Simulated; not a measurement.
# NaAsH (quartet): wB97M-V, B2PLYP, RPA-PBE over vertical spin and charge gaps and displaced geometries, cc-pVDZ

Aim: run NaAsH (quartet) with these functionals over vertical spin and charge gaps and displaced geometries, and hold them against the top wave-function level at the same points.

Computed with an electronic-structure code, Gaussian basis. Level: cc-pVDZ, all electrons in the functionals, frozen cores in the correlation of double hybrids and RPA.

The runs, in order: wB97M-V, B2PLYP, RPA-PBE, at charge 0, quartet; charge 0, doublet; charge 0, sextet; charge 1, triplet; charge 1, quintet; displaced geometry v1; displaced geometry v2.

43 further runs of the same task are left out: 15 for a known fault of the program, 14 that didn't finish, 14 set aside as unsound or not needed.

### Step 1. What is computed

The geometry is a PBE0/def2-TZVP stationary point (not a proven minimum). No spin-orbit coupling is included. The filled d shell of As may be among the frozen orbitals whatever the setting's name suggests; the logs give the count.

3 atoms, charge 0, spin multiplicity 4.

Atoms are counted from 1 here; the program's logs count them from 0.

Bond lengths: As1–H3 1.537 Å.

As a file:

```
atom    x (Å)    y (Å)     z (Å)
 As1  0.00000  0.00000   0.77703
 Na2  0.00000  0.00000  -3.09147
  H3  0.00000  0.00000   2.31443
```

No dispersion term is added; wB97M-V holds VV10 nonlocal correlation.

The geometry shown and the zero of energy belong to the point charge 0, quartet. The yardstick, UCCSDT(Q), and other wave-function levels (R restricted, U unrestricted, valence and pair active spaces) come from earlier runs.

### Step 2. wB97M-V, charge 0, quartet

in.yaml

```yaml
crystal:
  periodic: [false, false, false]
  atoms:
    - {symbol: As, position_ang: [0.000000, 0.000000, 0.777033]}
    - {symbol: Na, position_ang: [0.000000, 0.000000, -3.091467]}
    - {symbol: H, position_ang: [0.000000, 0.000000, 2.314433]}
basis:
  gaussian: {orbitals: cc-pVDZ}
magnetization: {spin_polarized: true, initial_magnetization: 3}
hamiltonian: {xc: {name: wB97M-V}}
output: {forces: true, orbitals: {seedname: orbitals}}
```

On the command line:

```bash
$ dft run in.yaml --threads 1 --pin off --events-out ev --progress --plain --max-ram 2393MiB
```

Output, cut to the lines that bear on the results:

```text
Functional definition: wB97M-V
  name "wB97M-V"
  cite "Mardirossian & Head-Gordon, J. Chem. Phys. 144, 214110 (2016) doi:10.1063/1.4952647"
  cite "Becke, J. Chem. Phys. 107, 8554 (1997) doi:10.1063/1.475007"
  cite "Vydrov & Van Voorhis, J. Chem. Phys. 133, 244103 (2010) doi:10.1063/1.3521275"
  # Of w^i u^j: cxij and so on, Table III.
[...]
  gx(w, u) = 1 - cx + cx01*u + cx10*w
  gss(w, u) = css00 + css04*u^4 + css10*w + css20*w^2 + css43*w^4*u^3
  gos(w, u) = cos00 + cos10*w + (cos20 + cos21*u)*w^2 + (cos60 + cos61*u)*w^6
[...]
      + integral(e_c_pw_mod_opposite_spin*gos(b97_w_opposite, b97_u_opposite)) + vv10(b, c)
540 factors; integrals over basis functions are off by at most 1.3e-3 eV
188 factors; integrals over basis functions are off by at most 1.4e-4 eV
[...]
mean field -65267.06269995 eV, -2398.5203146193 hartree, gradient 4.6e-5 eV, S^2 3.754023; 0 other end points of the search recorded, 0 dependent functions left out
[...]
reference -65267.06274477 eV, -2398.5203162663 hartree; 24, 21 occupied and 26, 29 virtual orbitals, 540 factors
Total energy: -65267.06274477 eV, -2398.5203162663 hartree
Atom 0 at     0.000000     0.000000     0.777033 Å, force    -0.000000    -0.000000     0.045769 eV/Å
Atom 1 at     0.000000     0.000000    -3.091467 Å, force    -0.000000    -0.000000    -0.011756 eV/Å
Atom 2 at     0.000000     0.000000     2.314433 Å, force     0.000000    -0.000000    -0.034013 eV/Å
Dipole moment:     0.000000     0.000000     0.142782 e Å
```

It took 18 s on 1 thread of Arm Neoverse V1, shared host; peak memory 0.28 GiB.

From the report: ⟨S²⟩ of the determinant 3.754 (pure quartet: 3.75).

### Step 3. wB97M-V, charge 0, doublet

Changes to in.yaml since step 2:

```diff
@@ -8,4 +8,4 @@
   gaussian: {orbitals: cc-pVDZ}
-magnetization: {spin_polarized: true, initial_magnetization: 3}
+magnetization: {spin_polarized: true, initial_magnetization: 1}
 hamiltonian: {xc: {name: wB97M-V}}
-output: {forces: true, orbitals: {seedname: orbitals}}
+output: {orbitals: {seedname: orbitals}}
```

Same command.

Output, cut to the lines that bear on the results:

```text
Functional definition: wB97M-V
  name "wB97M-V"
  cite "Mardirossian & Head-Gordon, J. Chem. Phys. 144, 214110 (2016) doi:10.1063/1.4952647"
  cite "Becke, J. Chem. Phys. 107, 8554 (1997) doi:10.1063/1.475007"
  cite "Vydrov & Van Voorhis, J. Chem. Phys. 133, 244103 (2010) doi:10.1063/1.3521275"
  # Of w^i u^j: cxij and so on, Table III.
[...]
  gx(w, u) = 1 - cx + cx01*u + cx10*w
  gss(w, u) = css00 + css04*u^4 + css10*w + css20*w^2 + css43*w^4*u^3
  gos(w, u) = cos00 + cos10*w + (cos20 + cos21*u)*w^2 + (cos60 + cos61*u)*w^6
[...]
      + integral(e_c_pw_mod_opposite_spin*gos(b97_w_opposite, b97_u_opposite)) + vv10(b, c)
540 factors; integrals over basis functions are off by at most 1.3e-3 eV
188 factors; integrals over basis functions are off by at most 1.4e-4 eV
[...]
mean field -65267.03502179 eV, -2398.5192974656 hartree, gradient 8.5e-6 eV, S^2 1.754214; 7 other end points of the search recorded, 0 dependent functions left out
reference -65267.03506726 eV, -2398.5192991367 hartree; 23, 22 occupied and 27, 28 virtual orbitals, 540 factors
Total energy: -65267.03506726 eV, -2398.5192991367 hartree
```

Wall time 1.8 min (1 thread of Arm Neoverse V1, shared host); peak memory 0.3 GiB.

From the report: ⟨S²⟩ of the determinant 1.754 (pure doublet: 0.75). The determinant is far from a pure spin state, so its energy mixes those of several spin states (harmless only where they are near-degenerate, as at dissociation).

From charge 0, quartet: +2.7 kJ/mol.

### Step 4. wB97M-V, charge 0, sextet

Changes to in.yaml since step 3:

```diff
@@ -8,3 +8,3 @@
   gaussian: {orbitals: cc-pVDZ}
-magnetization: {spin_polarized: true, initial_magnetization: 1}
+magnetization: {spin_polarized: true, initial_magnetization: 5}
 hamiltonian: {xc: {name: wB97M-V}}
```

Same command.

Output, cut to the lines that bear on the results:

```text
Functional definition: wB97M-V
  name "wB97M-V"
  cite "Mardirossian & Head-Gordon, J. Chem. Phys. 144, 214110 (2016) doi:10.1063/1.4952647"
  cite "Becke, J. Chem. Phys. 107, 8554 (1997) doi:10.1063/1.475007"
  cite "Vydrov & Van Voorhis, J. Chem. Phys. 133, 244103 (2010) doi:10.1063/1.3521275"
  # Of w^i u^j: cxij and so on, Table III.
[...]
  gx(w, u) = 1 - cx + cx01*u + cx10*w
  gss(w, u) = css00 + css04*u^4 + css10*w + css20*w^2 + css43*w^4*u^3
  gos(w, u) = cos00 + cos10*w + (cos20 + cos21*u)*w^2 + (cos60 + cos61*u)*w^6
[...]
      + integral(e_c_pw_mod_opposite_spin*gos(b97_w_opposite, b97_u_opposite)) + vv10(b, c)
540 factors; integrals over basis functions are off by at most 1.3e-3 eV
188 factors; integrals over basis functions are off by at most 1.4e-4 eV
[...]
mean field -65260.37864867 eV, -2398.2746802652 hartree, gradient 3.2e-5 eV, S^2 8.751101; 0 other end points of the search recorded, 0 dependent functions left out
reference -65260.37869271 eV, -2398.2746818837 hartree; 25, 20 occupied and 25, 30 virtual orbitals, 540 factors
Total energy: -65260.37869271 eV, -2398.2746818837 hartree
```

Run time: 18 s. Hardware: 1 thread of Arm Neoverse V1, shared host; peak memory 0.28 GiB.

From the report: ⟨S²⟩ of the determinant 8.751 (pure sextet: 8.75).

From charge 0, quartet: +644.9 kJ/mol.

### Step 5. wB97M-V, charge 1, triplet

Changes to in.yaml since step 4:

```diff
@@ -8,3 +8,4 @@
   gaussian: {orbitals: cc-pVDZ}
-magnetization: {spin_polarized: true, initial_magnetization: 5}
+total_charge: 1
+magnetization: {spin_polarized: true, initial_magnetization: 2}
 hamiltonian: {xc: {name: wB97M-V}}
```

Launched as before.

Output, cut to the lines that bear on the results:

```text
Functional definition: wB97M-V
  name "wB97M-V"
  cite "Mardirossian & Head-Gordon, J. Chem. Phys. 144, 214110 (2016) doi:10.1063/1.4952647"
  cite "Becke, J. Chem. Phys. 107, 8554 (1997) doi:10.1063/1.475007"
  cite "Vydrov & Van Voorhis, J. Chem. Phys. 133, 244103 (2010) doi:10.1063/1.3521275"
  # Of w^i u^j: cxij and so on, Table III.
[...]
  gx(w, u) = 1 - cx + cx01*u + cx10*w
  gss(w, u) = css00 + css04*u^4 + css10*w + css20*w^2 + css43*w^4*u^3
  gos(w, u) = cos00 + cos10*w + (cos20 + cos21*u)*w^2 + (cos60 + cos61*u)*w^6
[...]
      + integral(e_c_pw_mod_opposite_spin*gos(b97_w_opposite, b97_u_opposite)) + vv10(b, c)
540 factors; integrals over basis functions are off by at most 1.3e-3 eV
188 factors; integrals over basis functions are off by at most 1.4e-4 eV
[...]
mean field -65262.14489702 eV, -2398.3395886950 hartree, gradient 1.8e-5 eV, S^2 2.004822; 0 other end points of the search recorded, 0 dependent functions left out
reference -65262.14498390 eV, -2398.3395918875 hartree; 23, 21 occupied and 27, 29 virtual orbitals, 540 factors
Total energy: -65262.14498390 eV, -2398.3395918875 hartree
```

It took 15 s on 1 thread of Arm Neoverse V1, shared host; peak memory 0.28 GiB.

From the report: ⟨S²⟩ of the determinant 2.005 (pure triplet: 2.00).

From charge 0, quartet: +474.5 kJ/mol.

### Step 6. wB97M-V, charge 1, quintet

Changes to in.yaml since step 5:

```diff
@@ -9,3 +9,3 @@
 total_charge: 1
-magnetization: {spin_polarized: true, initial_magnetization: 2}
+magnetization: {spin_polarized: true, initial_magnetization: 4}
 hamiltonian: {xc: {name: wB97M-V}}
```

The command is unchanged.

Output, cut to the lines that bear on the results:

```text
Functional definition: wB97M-V
  name "wB97M-V"
  cite "Mardirossian & Head-Gordon, J. Chem. Phys. 144, 214110 (2016) doi:10.1063/1.4952647"
  cite "Becke, J. Chem. Phys. 107, 8554 (1997) doi:10.1063/1.475007"
  cite "Vydrov & Van Voorhis, J. Chem. Phys. 133, 244103 (2010) doi:10.1063/1.3521275"
  # Of w^i u^j: cxij and so on, Table III.
[...]
  gx(w, u) = 1 - cx + cx01*u + cx10*w
  gss(w, u) = css00 + css04*u^4 + css10*w + css20*w^2 + css43*w^4*u^3
  gos(w, u) = cos00 + cos10*w + (cos20 + cos21*u)*w^2 + (cos60 + cos61*u)*w^6
[...]
      + integral(e_c_pw_mod_opposite_spin*gos(b97_w_opposite, b97_u_opposite)) + vv10(b, c)
540 factors; integrals over basis functions are off by at most 1.3e-3 eV
188 factors; integrals over basis functions are off by at most 1.4e-4 eV
[...]
mean field -65256.41164859 eV, -2398.1288957012 hartree, gradient 1.0e-5 eV, S^2 6.001826; 0 other end points of the search recorded, 0 dependent functions left out
reference -65256.41170448 eV, -2398.1288977551 hartree; 24, 20 occupied and 26, 30 virtual orbitals, 540 factors
Total energy: -65256.41170448 eV, -2398.1288977551 hartree
```

Wall time 16 s (1 thread of Arm Neoverse V1, shared host); peak memory 0.28 GiB.

From the report: ⟨S²⟩ of the determinant 6.002 (pure quintet: 6.00).

From charge 0, quartet: +1027.7 kJ/mol.

### Step 7. wB97M-V, displaced geometry v1

in.yaml

```yaml
crystal:
  periodic: [false, false, false]
  atoms:
    - {symbol: As, position_ang: [-0.015433, -0.009008, 0.798673]}
    - {symbol: Na, position_ang: [-0.016266, -0.025151, -3.080980]}
    - {symbol: H, position_ang: [0.031698, 0.034159, 2.282307]}
basis:
  gaussian: {orbitals: cc-pVDZ}
magnetization: {spin_polarized: true, initial_magnetization: 3}
hamiltonian: {xc: {name: wB97M-V}}
output: {orbitals: {seedname: orbitals}}
```

Same command.

Output, cut to the lines that bear on the results:

```text
Functional definition: wB97M-V
  name "wB97M-V"
  cite "Mardirossian & Head-Gordon, J. Chem. Phys. 144, 214110 (2016) doi:10.1063/1.4952647"
  cite "Becke, J. Chem. Phys. 107, 8554 (1997) doi:10.1063/1.475007"
  cite "Vydrov & Van Voorhis, J. Chem. Phys. 133, 244103 (2010) doi:10.1063/1.3521275"
  # Of w^i u^j: cxij and so on, Table III.
[...]
  gx(w, u) = 1 - cx + cx01*u + cx10*w
  gss(w, u) = css00 + css04*u^4 + css10*w + css20*w^2 + css43*w^4*u^3
  gos(w, u) = cos00 + cos10*w + (cos20 + cos21*u)*w^2 + (cos60 + cos61*u)*w^6
[...]
      + integral(e_c_pw_mod_opposite_spin*gos(b97_w_opposite, b97_u_opposite)) + vv10(b, c)
542 factors; integrals over basis functions are off by at most 6.2e-4 eV
188 factors; integrals over basis functions are off by at most 1.4e-4 eV
[...]
mean field -65267.03908671 eV, -2398.5194468485 hartree, gradient 4.0e-5 eV, S^2 3.754021; 0 other end points of the search recorded, 0 dependent functions left out
reference -65267.03913139 eV, -2398.5194484904 hartree; 24, 21 occupied and 26, 29 virtual orbitals, 542 factors
Total energy: -65267.03913139 eV, -2398.5194484904 hartree
```

Run time: 17 s. Hardware: 1 thread of Arm Neoverse V1, shared host; peak memory 0.28 GiB.

From the report: ⟨S²⟩ of the determinant 3.754 (pure quartet: 3.75).

From charge 0, quartet: +2.3 kJ/mol.

### Step 8. wB97M-V, displaced geometry v2

in.yaml

```yaml
crystal:
  periodic: [false, false, false]
  atoms:
    - {symbol: As, position_ang: [0.084376, 0.005225, 0.772031]}
    - {symbol: Na, position_ang: [-0.080498, 0.013599, -3.084875]}
    - {symbol: H, position_ang: [-0.003878, -0.018825, 2.312844]}
basis:
  gaussian: {orbitals: cc-pVDZ}
magnetization: {spin_polarized: true, initial_magnetization: 3}
hamiltonian: {xc: {name: wB97M-V}}
output: {forces: true, orbitals: {seedname: orbitals}}
```

Same command.

Output, cut to the lines that bear on the results:

```text
Functional definition: wB97M-V
  name "wB97M-V"
  cite "Mardirossian & Head-Gordon, J. Chem. Phys. 144, 214110 (2016) doi:10.1063/1.4952647"
  cite "Becke, J. Chem. Phys. 107, 8554 (1997) doi:10.1063/1.475007"
  cite "Vydrov & Van Voorhis, J. Chem. Phys. 133, 244103 (2010) doi:10.1063/1.3521275"
  # Of w^i u^j: cxij and so on, Table III.
[...]
  gx(w, u) = 1 - cx + cx01*u + cx10*w
  gss(w, u) = css00 + css04*u^4 + css10*w + css20*w^2 + css43*w^4*u^3
  gos(w, u) = cos00 + cos10*w + (cos20 + cos21*u)*w^2 + (cos60 + cos61*u)*w^6
[...]
      + integral(e_c_pw_mod_opposite_spin*gos(b97_w_opposite, b97_u_opposite)) + vv10(b, c)
540 factors; integrals over basis functions are off by at most 1.3e-3 eV
188 factors; integrals over basis functions are off by at most 1.4e-4 eV
[...]
mean field -65267.06108099 eV, -2398.5202551233 hartree, gradient 6.6e-5 eV, S^2 3.754023; 0 other end points of the search recorded, 0 dependent functions left out
[...]
reference -65267.06112581 eV, -2398.5202567705 hartree; 24, 21 occupied and 26, 29 virtual orbitals, 540 factors
Total energy: -65267.06112581 eV, -2398.5202567705 hartree
Atom 0 at     0.084376     0.005225     0.772031 Å, force    -0.025052    -0.004552     0.149869 eV/Å
Atom 1 at    -0.080498     0.013599    -3.084875 Å, force     0.004505     0.000712    -0.013522 eV/Å
Atom 2 at    -0.003878    -0.018825     2.312844 Å, force     0.020547     0.003839    -0.136347 eV/Å
Dipole moment:    -0.005358    -0.001833     0.140673 e Å
```

Wall time 18 s (1 thread of Arm Neoverse V1, shared host); peak memory 0.28 GiB.

From the report: ⟨S²⟩ of the determinant 3.754 (pure quartet: 3.75).

From charge 0, quartet: +0.2 kJ/mol.

### Step 9. B2PLYP, charge 0, quartet

in.yaml

```yaml
crystal:
  periodic: [false, false, false]
  atoms:
    - {symbol: As, position_ang: [0.000000, 0.000000, 0.777033]}
    - {symbol: Na, position_ang: [0.000000, 0.000000, -3.091467]}
    - {symbol: H, position_ang: [0.000000, 0.000000, 2.314433]}
basis:
  gaussian: {orbitals: cc-pVDZ}
magnetization: {spin_polarized: true, initial_magnetization: 3}
hamiltonian: {xc: {name: B2PLYP}}
correlation: {electrons: outside_noble_gas}
```

The command is unchanged.

Output, cut to the lines that bear on the results:

```text
Functional definition: B2PLYP
  name "B2PLYP"
  cite "Grimme, J. Chem. Phys. 124, 034108 (2006) doi:10.1063/1.2148954"
  cite "Becke, Phys. Rev. A 38, 3098 (1988) doi:10.1103/PhysRevA.38.3098"
  cite "Lee, Yang & Parr, Phys. Rev. B 37, 785 (1988) doi:10.1103/PhysRevB.37.785"
[...]
540 factors; integrals over basis functions are off by at most 1.3e-3 eV
[...]
mean field -65255.68612534 eV, -2398.1022332135 hartree, gradient 6.2e-6 eV, S^2 3.756904; 0 other end points of the search recorded, 0 dependent functions left out
19 core orbitals not correlated: weight in the atoms' cores, before any rotation towards them, 1.000 or more for the frozen orbitals, at most 0.000 for the correlated occupied ones
reference -65255.68626387 eV, -2398.1022383043 hartree; 5, 2 occupied and 26, 29 virtual orbitals, 540 factors
second order -2.60463275 eV of doubles, -0.00000000 eV of singles
Total energy: -65256.38951471 eV, -2398.1280822961 hartree
```

It took 2.9 s on 1 thread of Arm Neoverse V1, shared host.

From the report: ⟨S²⟩ of the determinant 3.757 (pure quartet: 3.75).

### Step 10. B2PLYP, charge 0, doublet

Changes to in.yaml since step 9:

```diff
@@ -8,3 +8,3 @@
   gaussian: {orbitals: cc-pVDZ}
-magnetization: {spin_polarized: true, initial_magnetization: 3}
+magnetization: {spin_polarized: true, initial_magnetization: 1}
 hamiltonian: {xc: {name: B2PLYP}}
```

Same command.

Output, cut to the lines that bear on the results:

```text
Functional definition: B2PLYP
  name "B2PLYP"
  cite "Grimme, J. Chem. Phys. 124, 034108 (2006) doi:10.1063/1.2148954"
  cite "Becke, Phys. Rev. A 38, 3098 (1988) doi:10.1103/PhysRevA.38.3098"
  cite "Lee, Yang & Parr, Phys. Rev. B 37, 785 (1988) doi:10.1103/PhysRevB.37.785"
[...]
540 factors; integrals over basis functions are off by at most 1.3e-3 eV
[...]
mean field -65255.66786002 eV, -2398.1015619754 hartree, gradient 2.0e-6 eV, S^2 1.757654; 9 other end points of the search recorded, 0 dependent functions left out
19 core orbitals not correlated: weight in the atoms' cores, before any rotation towards them, 1.000 or more for the frozen orbitals, at most 0.000 for the correlated occupied ones
reference -65255.66799339 eV, -2398.1015668765 hartree; 4, 3 occupied and 27, 28 virtual orbitals, 540 factors
second order -2.61097133 eV of doubles, -0.00000000 eV of singles
Total energy: -65256.37295564 eV, -2398.1274737617 hartree
```

Run time: 19 s. Hardware: 1 thread of Arm Neoverse V1, shared host.

From the report: ⟨S²⟩ of the determinant 1.758 (pure doublet: 0.75). The determinant is far from a pure spin state, so its energy mixes those of several spin states (harmless only where they are near-degenerate, as at dissociation).

From charge 0, quartet: +1.6 kJ/mol.

### Step 11. B2PLYP, charge 0, sextet

Changes to in.yaml since step 10:

```diff
@@ -8,3 +8,3 @@
   gaussian: {orbitals: cc-pVDZ}
-magnetization: {spin_polarized: true, initial_magnetization: 1}
+magnetization: {spin_polarized: true, initial_magnetization: 5}
 hamiltonian: {xc: {name: B2PLYP}}
```

Same command.

Output, cut to the lines that bear on the results:

```text
Functional definition: B2PLYP
  name "B2PLYP"
  cite "Grimme, J. Chem. Phys. 124, 034108 (2006) doi:10.1063/1.2148954"
  cite "Becke, Phys. Rev. A 38, 3098 (1988) doi:10.1103/PhysRevA.38.3098"
  cite "Lee, Yang & Parr, Phys. Rev. B 37, 785 (1988) doi:10.1103/PhysRevB.37.785"
[...]
540 factors; integrals over basis functions are off by at most 1.3e-3 eV
[...]
mean field -65249.23631690 eV, -2397.8652071252 hartree, gradient 7.0e-6 eV, S^2 8.752309; 0 other end points of the search recorded, 0 dependent functions left out
19 core orbitals not correlated: weight in the atoms' cores, before any rotation towards them, 1.000 or more for the frozen orbitals, at most 0.000 for the correlated occupied ones
reference -65249.23645336 eV, -2397.8652121401 hartree; 6, 1 occupied and 25, 30 virtual orbitals, 540 factors
second order -2.10784155 eV of doubles, -0.00000000 eV of singles
Total energy: -65249.80557058 eV, -2397.8861268121 hartree
```

Run time: 2.8 s. Hardware: 1 thread of Arm Neoverse V1, shared host.

From the report: ⟨S²⟩ of the determinant 8.752 (pure sextet: 8.75).

From charge 0, quartet: +635.3 kJ/mol.

### Step 12. B2PLYP, charge 1, triplet

Changes to in.yaml since step 11:

```diff
@@ -8,3 +8,4 @@
   gaussian: {orbitals: cc-pVDZ}
-magnetization: {spin_polarized: true, initial_magnetization: 5}
+total_charge: 1
+magnetization: {spin_polarized: true, initial_magnetization: 2}
 hamiltonian: {xc: {name: B2PLYP}}
```

Same command.

Output, cut to the lines that bear on the results:

```text
Functional definition: B2PLYP
  name "B2PLYP"
  cite "Grimme, J. Chem. Phys. 124, 034108 (2006) doi:10.1063/1.2148954"
  cite "Becke, Phys. Rev. A 38, 3098 (1988) doi:10.1103/PhysRevA.38.3098"
  cite "Lee, Yang & Parr, Phys. Rev. B 37, 785 (1988) doi:10.1103/PhysRevB.37.785"
[...]
540 factors; integrals over basis functions are off by at most 1.3e-3 eV
[...]
mean field -65250.72498152 eV, -2397.9199145409 hartree, gradient 8.5e-7 eV, S^2 2.008619; 0 other end points of the search recorded, 0 dependent functions left out
19 core orbitals not correlated: weight in the atoms' cores, before any rotation towards them, 1.000 or more for the frozen orbitals, at most 0.000 for the correlated occupied ones
reference -65250.72514606 eV, -2397.9199205878 hartree; 4, 2 occupied and 27, 29 virtual orbitals, 540 factors
second order -2.54272786 eV of doubles, -0.00000000 eV of singles
Total energy: -65251.41168259 eV, -2397.9451503397 hartree
```

Run time: 2.6 s. Hardware: 1 thread of Arm Neoverse V1, shared host.

From the report: ⟨S²⟩ of the determinant 2.009 (pure triplet: 2.00).

From charge 0, quartet: +480.3 kJ/mol.

### Step 13. B2PLYP, charge 1, quintet

Changes to in.yaml since step 12:

```diff
@@ -9,3 +9,3 @@
 total_charge: 1
-magnetization: {spin_polarized: true, initial_magnetization: 2}
+magnetization: {spin_polarized: true, initial_magnetization: 4}
 hamiltonian: {xc: {name: B2PLYP}}
```

Same command.

Output, cut to the lines that bear on the results:

```text
Functional definition: B2PLYP
  name "B2PLYP"
  cite "Grimme, J. Chem. Phys. 124, 034108 (2006) doi:10.1063/1.2148954"
  cite "Becke, Phys. Rev. A 38, 3098 (1988) doi:10.1103/PhysRevA.38.3098"
  cite "Lee, Yang & Parr, Phys. Rev. B 37, 785 (1988) doi:10.1103/PhysRevB.37.785"
[...]
540 factors; integrals over basis functions are off by at most 1.3e-3 eV
[...]
mean field -65245.32141485 eV, -2397.7213371285 hartree, gradient 2.3e-6 eV, S^2 6.003690; 0 other end points of the search recorded, 0 dependent functions left out
19 core orbitals not correlated: weight in the atoms' cores, before any rotation towards them, 1.000 or more for the frozen orbitals, at most 0.000 for the correlated occupied ones
reference -65245.32157088 eV, -2397.7213428626 hartree; 5, 1 occupied and 26, 30 virtual orbitals, 540 factors
second order -2.05087956 eV of doubles, -0.00000000 eV of singles
Total energy: -65245.87530836 eV, -2397.7416923397 hartree
```

Run time: 2.7 s. Hardware: 1 thread of Arm Neoverse V1, shared host.

From the report: ⟨S²⟩ of the determinant 6.004 (pure quintet: 6.00).

From charge 0, quartet: +1014.5 kJ/mol.

(Part 1 of 2 ends here.)
